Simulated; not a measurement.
**MnOsS3: a trial structure relaxed**

The task: take a trial cell of MnOsS3 to zero force and stress.

Method: DFT PBE, scalar-relativistic, plane waves, PAW.

### Step 1. The starting structure

It takes space group Pm-3m (No. 221, cubic). Conventional cell: a = 4.473 Å, b = 4.473 Å, c = 4.473 Å, α = 90.00°, β = 90.00°, γ = 90.00°. Around Mn (site symmetry m-3m) lie 12 S at 3.16 Å. Os (site symmetry m-3m) has 6 S at 2.24 Å as nearest neighbours. Around S (site symmetry 4/mmm) lie 2 Os at 2.24 Å and 4 Mn at 3.16 Å.

Coordinates:

```
CELL_PARAMETERS angstrom
4.47329 0.00000 0.00000
0.00000 4.47329 0.00000
0.00000 0.00000 4.47329
ATOMIC_POSITIONS crystal
Mn 0.00000 0.00000 0.00000
Os 0.50000 0.50000 0.50000
S 0.00000 0.50000 0.50000
S 0.50000 0.50000 0.00000
S 0.50000 0.00000 0.50000
```

The cell is invented: species swapped into a database cell of TmRh3C (Pm-3m, No. 221), with Mn on the Tm sites, S on the Rh sites and Os on the C sites. Lengths come from tabulated atomic sizes and are only a guess.

### Step 2. Probe: one point on a coarse mesh

Contents of input.yaml:

```yaml
crystal:
  lattice:
    - [4.47328665, 0.0, 0.0]
    - [0.0, 4.47328665, 0.0]
    - [0.0, 0.0, 4.47328665]
  atoms:
    - { symbol: Mn, position: [0.0, 0.0, 0.0], spin: -4.0 }
    - { symbol: Os, position: [0.5, 0.5, 0.5], spin: -1.0 }
    - { symbol: S, position: [0.0, 0.5, 0.5] }
    - { symbol: S, position: [0.5, 0.5, 0.0] }
    - { symbol: S, position: [0.5, 0.0, 0.5] }
basis:
  ecutwfc: 420
kpoints:
  mp_grid: { grid: [4, 4, 4] }
hamiltonian:
  xc: pbe
scf:
  occupations: { method: gaussian, width: 0.1 }
  lower_state_search: "off"
output:
  forces: true
  stress: true
  eigenvalues: true
  populations: true
magnetization:
  spin_polarized: true
```

Launch:

```sh
$ dft run input.yaml --threads 1 --pin off --max-ram 2048MiB --backend cpu --events-out ev --progress --plain --runs-dir out
```

Output, cut to the lines that bear on the results:

```text
[...]
SCF converged after 20 iterations
an eigenvalue changed by more than its tolerance at an iteration that met the thresholds in force, so the SCF went on 2 times, its first undamped step at iteration 18: the last check found none over its tolerance
Magnetization: -4.8978 μB (22.0511 up, 26.9489 down)
Absolute magnetization: 4.9123 μB (∫|ρ↑−ρ↓|, with the PAW one-centre terms)
Spin contamination: 0.2293 ħ² per cell (⟨S²⟩ above its minimum at these occupations)
Per-site moments (μB) at R_I (Å): [(-4.644232321237594, 1.3047751713175801), (-0.030800246927277758, 0.9226153715625001), (-0.004592185551774136, 0.9226153715625001), (-0.004592185551773656, 0.9226153715625001), (-0.004592185551774198, 0.9226153715625001)]
Free energy (F): -17986.004686 eV
[...]
E sigma→0 (E₀):  -17985.992688 eV
Entropy (-TS):   -0.023995 eV (-4.799 meV/atom)
Fermi energy:    10.981093 eV
[...]
--- Forces (eV/Å), atoms counted from 1 ---
  atom   1  Mn    -0.00000000     0.00000000     0.00000000
  atom   2  Os     0.00000000    -0.00000000    -0.00000000
  atom   3  S      0.00000000     0.00000000     0.00000000
  atom   4  S      0.00000000     0.00000000    -0.00000000
  atom   5  S      0.00000000    -0.00000000     0.00000000
[...]
--- Stress (GPa, compression-positive) ---
       14.184748       0.000000       0.000000
        0.000000      14.184748       0.000000
        0.000000       0.000000      14.184748
  P = ⅓ Tr σ = 14.1847 GPa (141.847 kbar)
--- Band table (eV; the first three rows and the last of 20) ---
[...]
--- Löwdin populations: 5 sites ---
  site symbol       q [e]    m [muB]
     0     Mn     14.0373    -4.8136
     1     Os     15.4683    -0.0375
     2      S      6.3696    -0.0054
     3      S      6.3696    -0.0054
     4      S      6.3696    -0.0054
  spilling = 0.007868 (of n_electrons = 49.000000)
```

Run time: 7.3 s. Hardware: 1 thread of Arm Neoverse V2, shared host; peak memory 0.37 GiB.

By site:

| atom | moment in the atom's sphere (μB) | Löwdin electrons |
| --- | --- | --- |
| Mn1 | -4.64 | 14.04 |
| Os2 | -0.03 | 15.47 |
| S3 | 0.00 | 6.37 |
| S4 | 0.00 | 6.37 |
| S5 | 0.00 | 6.37 |

The Löwdin counts miss 0.39 of the 49 electrons, which the atomic orbitals do not span, so they are no charges.

The probe gives pressure 14.2 GPa, largest force 0.00 eV/Å, gap on this mesh none (metal). A cheap, loose relaxation comes first.

### Step 3. A loose first relaxation

Changes to input.yaml since step 2:

```diff
@@ -27 +27,6 @@
   spin_polarized: true
+relax:
+  adjacent_minimum: "off"
+  f_tol: 0.04
+  max_steps: 70
+  cell: { stress_tol: 0.4 }
```

Launch:

```sh
$ dft run input.yaml --threads 1 --pin off --max-ram 2048MiB --backend cpu --events-out ev --progress --plain --runs-dir out
```

Output, cut to the lines that bear on the results:

```text
Warning: RAYON_NUM_THREADS=1 ignored (pool sized by the plan → 1); use --threads N
[...]
Pseudopotentials: kind: paw
Pseudopotential: Mn, paw, valence charge 15, recommended cutoff 420 eV (normal), Mn.paw
Pseudopotential: Os, paw, valence charge 16, recommended cutoff 420 eV (normal), Os.paw
Pseudopotential: S, paw, valence charge 6, recommended cutoff 420 eV (normal), S.paw
Functional definition: PBE
[...]
Crystal: 5 atoms, lattice volume = 89.512 Å³
Basis set: ecut = 420 eV, 1743 PW (Γ), exchange–correlation on 60×60×60 points (8 copies of the dense FFT grid, shifted against one another)
Bands: 33, of which v1, the nominal top of the filled ones, is band 25 counted from 1 (24 counted from 0)
Symmetry: 48 space group operations
Space group: Pm-3m (ITA 221), of the structure as read, at distance tolerance 4.5e-5 Å
[...]
  F+E_penalty+E_count = -17986.41942190 eV   max|allowed force component| = 3.989e-29 eV/Å   (the final SCF, on the basis selected at the relaxed cell)
  cell:  # Å, volume = 99.9441 Å³
    - [4.64072361235699, 5.1257822999056115e-34, 1.0271626370065257e-33]
    - [5.1257822999056115e-34, 4.64072361235699, 2.5679065925163143e-34]
    - [1.0271626370065257e-33, 2.5679065925163143e-34, 4.64072361235699]
  atoms:
    - { symbol: Mn, position: [-4.3771591896389863e-35, 2.9599642061083303e-36, 1.9194919397187355e-35] }
    - { symbol: Os, position: [0.5, 0.5, 0.5] }
    - { symbol: S, position: [4.23364577358525e-35, 0.5, 0.5] }
    - { symbol: S, position: [0.5, 0.5, -7.713846112888367e-36] }
    - { symbol: S, position: [0.5, -2.2154883603295675e-35, 0.5] }
--- Löwdin populations: 5 sites ---
  site symbol       q [e]    m [muB]
     0     Mn     13.9940    -4.9130
     1     Os     15.4041    -0.1031
     2      S      6.4202    -0.0201
     3      S      6.4202    -0.0201
     4      S      6.4202    -0.0201
  spilling = 0.006965 (of n_electrons = 49.000000)
```

Wall time 14 s (1 thread of Arm Neoverse V2, shared host); peak memory 0.4 GiB.

Relaxation path:

| step | E - E(step 1) (eV/cell) | largest force component (eV/Å) | pressure (GPa) | volume (Å³) |
| --- | --- | --- | --- | --- |
| 1 | 0.0000 | 0.0000 | 14.18 | 89.51 |
| 2 | -0.4126 | 0.0000 | -0.07 | 99.94 |
| 3 | -0.4147 | 0.0000 | -0.06 | 99.94 |

Step 1 is the start. Step 3 repeats the geometry before it on a plane-wave basis chosen anew for that cell, so its energy need not be comparable with the rows above.

|  | before | after | change |
| --- | --- | --- | --- |
| a (Å) | 4.473 | 4.641 | +3.7 % |
| b (Å) | 4.473 | 4.641 | +3.7 % |
| c (Å) | 4.473 | 4.641 | +3.7 % |
| volume (Å³/atom) | 17.90 | 19.99 | +11.7 % |
| shortest distance (Å) | 2.237 | 2.320 | +3.7 % |
| space group (0.01 Å) | Pm-3m | Pm-3m | same |

Forces and stress were held to the start's 48 operations: a distortion of lower symmetry was not tested.

By site:

| atom | moment in the atom's sphere (μB) | Löwdin electrons |
| --- | --- | --- |
| Mn1 | -4.75 | 13.99 |
| Os2 | -0.09 | 15.40 |
| S3 | -0.01 | 6.42 |
| S4 | -0.01 | 6.42 |
| S5 | -0.01 | 6.42 |

The Löwdin counts miss 0.34 of the 49 electrons, which the atomic orbitals do not span, so they are no charges.

### Step 4. Relaxation on the finer mesh

The end of the coarse run is made exact in the group found at a tolerance of 0.06 Å and reduced to its primitive cell.

Contents of input.yaml:

```yaml
crystal:
  lattice:
    - [4.6407236124, 0.0, 0.0]
    - [0.0, 4.6407236124, 0.0]
    - [0.0, 0.0, 4.6407236124]
  atoms:
    - { symbol: Mn, position: [0.0, 0.0, 0.0], spin: -5.23 }
    - { symbol: Os, position: [0.5, 0.5, 0.5] }
    - { symbol: S, position: [0.0, 0.5, 0.5] }
    - { symbol: S, position: [0.5, 0.5, 0.0] }
    - { symbol: S, position: [0.5, 0.0, 0.5] }
basis:
  ecutwfc: 420
kpoints:
  mp_grid: { grid: [8, 8, 8] }
hamiltonian:
  xc: pbe
scf:
  occupations: { method: gaussian, width: 0.1 }
output:
  forces: true
  stress: true
  eigenvalues: true
  populations: true
magnetization:
  spin_polarized: true
relax:
  adjacent_minimum: "off"
  f_tol: 0.01
  max_steps: 80
  cell: { stress_tol: 0.05 }
```

Launch:

```sh
$ dft run input.yaml --threads 1 --pin off --max-ram 2048MiB --backend cpu --events-out ev --progress --plain --runs-dir out
```

Output, cut to the lines that bear on the results:

```text
Warning: where an SCF of this run starts from atoms to list the orders of its open shells, Mn (site 0, from 0) starts with -5.00 μB on its 3d shell, in the place of the -5.23 μB that the deck gives it: its open shells can hold no more by Hund's first rule. To start from spheres of the [...]
Warning: RAYON_NUM_THREADS=1 ignored (pool sized by the plan → 1); use --threads N
[...]
Pseudopotentials: kind: paw
Pseudopotential: Mn, paw, valence charge 15, recommended cutoff 420 eV (normal), Mn.paw
Pseudopotential: Os, paw, valence charge 16, recommended cutoff 420 eV (normal), Os.paw
Pseudopotential: S, paw, valence charge 6, recommended cutoff 420 eV (normal), S.paw
Functional definition: PBE
[...]
Crystal: 5 atoms, lattice volume = 99.944 Å³
Basis set: ecut = 420 eV, 1935 PW (Γ), exchange–correlation on 64×64×64 points (8 copies of the dense FFT grid, shifted against one another)
Bands: 33, of which v1, the nominal top of the filled ones, is band 25 counted from 1 (24 counted from 0)
Symmetry: 48 space group operations
[...]
       -0.000000       0.010867       0.000000
        0.000000       0.000000       0.010867
  P = ⅓ Tr σ = 0.0109 GPa (0.109 kbar)
--- Band table (eV; the first three rows and the last of 70) ---
[...]
--- Relaxed structure (2 steps of the walk, 2 accepted, 1 SCFs on fresh bases) ---
  F+E_penalty+E_count = -17986.44010276 eV   max|allowed force component| = 9.913e-30 eV/Å   (the final SCF, on the basis selected at the relaxed cell)
  cell:  # Å, volume = 100.3066 Å³
    - [4.64632766645272, -1.554787194687612e-35, 0.0]
    - [-1.554787194687612e-35, 4.64632766645272, 0.0]
    - [0.0, 0.0, 4.64632766645272]
  atoms:
    - { symbol: Mn, position: [2.766709253762576e-36, 2.8369577309088915e-38, -2.8099390858526167e-37] }
    - { symbol: Os, position: [0.5, 0.5, 0.5] }
    - { symbol: S, position: [-6.916773134406442e-37, 0.5, 0.5] }
    - { symbol: S, position: [0.5, 0.5, -1.080745802251006e-38] }
    - { symbol: S, position: [0.5, 4.1878899837226316e-38, 0.5] }
--- Löwdin populations: 5 sites ---
  site symbol       q [e]    m [muB]
     0     Mn     14.0381    -4.8682
     1     Os     15.4060     0.5574
     2      S      6.4092     0.0996
     3      S      6.4092     0.0996
     4      S      6.4092     0.0996
  spilling = 0.006701 (of n_electrons = 49.000000)
```

Wall time 45 s (1 thread of Arm Neoverse V2, shared host); peak memory 0.5 GiB.

Step by step:

| step | energy from step 1 (eV/cell) | largest force component (eV/Å) | pressure (GPa) | volume (Å³) |
| --- | --- | --- | --- | --- |
| 1 | 0.0000 | 0.0000 | 0.36 | 99.94 |
| 2 | -0.0004 | 0.0000 | 0.01 | 100.31 |
| 3 | -0.0004 | 0.0000 | 0.01 | 100.31 |

Step 1 is the start. Step 3 repeats the geometry before it on a plane-wave basis chosen anew for that cell, so its energy need not be comparable with the rows above.

|  | before | after | change |
| --- | --- | --- | --- |
| a (Å) | 4.641 | 4.646 | +0.1 % |
| b (Å) | 4.641 | 4.646 | +0.1 % |
| c (Å) | 4.641 | 4.646 | +0.1 % |
| volume (Å³/atom) | 19.99 | 20.06 | +0.4 % |
| shortest distance (Å) | 2.320 | 2.323 | +0.1 % |
| space group (0.01 Å) | Pm-3m | Pm-3m | same |

Forces and stress were held to the start's 48 operations: a distortion of lower symmetry was not tested.

Site by site:

| atom | moment in the atom's sphere (μB) | Löwdin electrons |
| --- | --- | --- |
| Mn1 | -4.71 | 14.04 |
| Os2 | 0.47 | 15.41 |
| S3 | 0.05 | 6.41 |
| S4 | 0.05 | 6.41 |
| S5 | 0.05 | 6.41 |

The Löwdin counts miss 0.33 of the 49 electrons, which the atomic orbitals do not span, so they are no charges.

### Step 5. A run with other settings

Contents of input.yaml:

```yaml
crystal:
  lattice:
    - [4.6463276665, 0.0, 0.0]
    - [0.0, 4.6463276665, 0.0]
    - [0.0, 0.0, 4.6463276665]
  atoms:
    - { symbol: Mn, position: [0.0, 0.0, 0.0], spin: -5.23 }
    - { symbol: Os, position: [0.5, 0.5, 0.5] }
    - { symbol: S, position: [0.0, 0.5, 0.5] }
    - { symbol: S, position: [0.5, 0.5, 0.0] }
    - { symbol: S, position: [0.5, 0.0, 0.5] }
basis:
  ecutwfc: 420
kpoints:
  mp_grid: { grid: [8, 8, 8] }
hamiltonian:
  xc: pbe
scf:
  occupations: { method: fermi_dirac, width: 0.3 }
  n_extra_bands: 0
  max_iter: 100
output:
  forces: true
  eigenvalues: true
  stress: true
magnetization:
  spin_polarized: true
```

Launch:

```sh
$ dft run input.yaml --threads 1 --pin off --max-ram 2048MiB --backend cpu --events-out ev --progress --plain --runs-dir out
```

Output:

```text
Error: inconsistent input (scf.n_extra_bands): n_bands = 25 cannot host the net starting moment |Σ_I m_I| = 5.2300 μB: with N_el = 49 the majority spin channel must hold (N_el + |M|)/2 = 27.1150 electrons at no more than one per band — at least 28 bands (25 bands cap the reachable moment at 2·n_bands − N_el = 1.0000 μB); raise scf.n_extra_bands until at least 28 bands are solved (omitted, it auto-derives to 36)
```

Wall time 0.07 s (1 thread of Arm Neoverse V2, shared host); peak memory 0.075 GiB.

### Step 6. Diagnosis

The run ended at the input check. It says: «inconsistent input (scf.n_extra_bands): n_bands = 25 cannot host the net starting moment |Σ_I m_I| = 5.2300 μB: with N_el = 49 the majority spin channel must hold (N_el + |M|)/2 = 27.1150 electrons at no more than one per band ...»

Look at the input: scf.n_extra_bands is 0. Too few bands are solved: occupations with a smearing or a moment need empty bands above the filled ones.

What to do: delete scf.n_extra_bands (the default then holds).

### Step 7. Summary of results

| quantity | value |
| --- | --- |
| symmetry at the end (tolerance 0.05 Å) | space group Pm-3m (No. 221) |
| conventional cell | a = 4.646 Å, b = 4.646 Å, c = 4.646 Å, α = 90.00°, β = 90.00°, γ = 90.00° |
| volume | 20.06 Å³/atom |
| energy over the elements | +0.63 eV/atom |
| gap on the mesh | none (metal) |
| total moment | -4.01 μB/cell |

In words: The space group Pm-3m (No. 221) is kept, and the volume per atom grows by 12.1 % from the first guess. The formation energy is positive, so the separate elements lie lower. No finished test with a distortion of lower symmetry is shown, so the end may be a saddle point. Spin-orbit coupling is left out for Os. Without a U such compounds often come out metallic though many are antiferromagnetic insulators. Other magnetic orders were not searched.
